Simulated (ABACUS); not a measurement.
# Sc2C under changes of volume

One of the cells (18.117 Å³/atom); the others are scaled copies at fixed shape and fractional positions:

```xyz
3
Lattice="3.3328 0.0000 0.0000 -1.6664 2.8863 0.0000 0.0000 0.0000 5.6499" Properties=species:S:1:pos:R:3 pbc="T T T"
Sc    0.0000    1.9242    1.5957
Sc    1.6664    0.9621    4.0541
C     0.0000    0.0000    2.8249
```

The cell comes from a database or a generator and needn't be the stable form of this composition.

```yaml
Program: ABACUS 3.10.1
Functional: PBE
Potentials_or_basis: PseudoDojo NC SR 0.4.1 PBE standard
Cutoff: 1116 eV
Density_cutoff: 4463 eV
Basis: plane waves
k_mesh: 9 × 9 × 5
Occupations: fermi-dirac, width 0.05 eV
Spin: no spin polarisation
```

| volume (Å³/atom) | energy over the lowest point (meV/atom) | pressure (GPa) | largest force (eV/Å) |
| --- | --- | --- | --- |
| 17.030 | 19.88 | 6.7 | 0.544 |
| 17.392 | 7.78 | 4.0 | 0.329 |
| 17.754 | 1.33 | 1.7 | 0.124 |
| 18.117 | 0.00 | -0.5 | 0.063 |
| 18.479 | ? | ? | ? |
| 18.841 | 10.88 | -4.2 | 0.398 |
| 19.204 | 22.28 | -5.9 | 0.547 |

Question: What does the run at 18.479 Å³/atom give?

Answer: Energy over the lowest point 3.33 meV/atom; pressure -2.5 GPa; largest force 0.241 eV/Å.

Worked out: A Birch-Murnaghan fit of order 3 (a polynomial in V^(-2/3)) to the other rows has its minimum at 18.03 Å³/atom with B0 = V·E''(V) = 105 GPa and B' = 3.9 at fixed shape and positions, which overstates the stiffness. It gives 3.33 meV/atom at 18.479 Å³/atom, against the run's 3.33, and -dE/dV = -2.4 GPa, against -2.5.

Energies are extrapolated to zero smearing.

Time and hardware: 7 timed runs behind this (PBE equation of state; inputs of 3 atoms) took 67 s to 2.8 min of wall time each (median 2.2 min), on 4 MPI ranks of Intel Xeon Platinum 8488C (Sapphire Rapids). Launch command: `OMP_NUM_THREADS=1 mpirun -np 4 abacus > log`. The hosts were shared, so the times are rough.
